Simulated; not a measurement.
Wanted: the native input for a run.

| Item | Value |
| --- | --- |
| Task | relaxation of cell and atoms |
| Functional | RPBE |
| Potentials or basis | built-in PAW |
| Cutoff | 420 eV (not typed: the program's choice for these potentials) |
| k mesh | 10 × 10 × 10 |
| Occupations | fermi-dirac, width 0.05 eV |
| Spin | no spin polarisation |

HfB:

```xyz
2
Lattice="0.0000 2.3100 2.3100 2.3100 0.0000 2.3100 2.3100 2.3100 0.0000" Properties=species:S:1:pos:R:3 pbc="T T T"
Hf    2.3100    2.3100    2.3100
B     0.0000    0.0000    0.0000
```

These files were run (other wordings do the same):

input.yaml

```yaml
crystal:
  lattice:
    - [0.0, 2.31, 2.31]
    - [2.31, 0.0, 2.31]
    - [2.31, 2.31, 0.0]
  atoms:
    - { symbol: Hf, position: [0.5, 0.5, 0.5] }
    - { symbol: B, position: [0.0, 0.0, 0.0] }
hamiltonian:
  xc: rpbe
  pseudopotentials: { kind: paw }
kpoints:
  mp_grid: { grid: [10, 10, 10] }
scf:
  occupations: { method: fermi_dirac, width: 0.05 }
output:
  forces: true
  stress: true
  eigenvalues: true
relax:
  f_tol: 0.01
  max_steps: 40
  cell: { stress_tol: 0.05 }
```

Potentials or basis: built-in PAW.

Command:

```console
$ dft run input.yaml --threads 2 --pin off --max-ram 5632MiB --backend cpu --events-out ev --progress --plain --runs-dir out
```

Results of the run:

```
Relaxed volume                         : 14.41 Å³/atom
Relaxed cell                           : a = 3.441 Å, b = 3.441 Å, c = 3.441 Å, α = 60.00°, β = 60.00°, γ = 60.00°
Space group after relaxing (to 0.05 Å) : Fm-3m (No. 225)
Energy gained by relaxing              : 192.1 meV/atom
Ionic steps                            : 7
Pressure after relaxing                : 0.0 GPa
Band gap on the k mesh                 : none (metal or under the smearing width)
```

Caveat: the volume moved by over 15 %; the plane-wave basis is chosen anew once the cell has moved, so the energies of steps on either side of that aren't comparable; the PAW data sets come from PBE, with cores solved anew for the run's functional, which leaves a small shift of forces and pressure.

It took 5 s on 2 threads of Arm Neoverse V2 (shared host), peak memory 0.32 GiB.
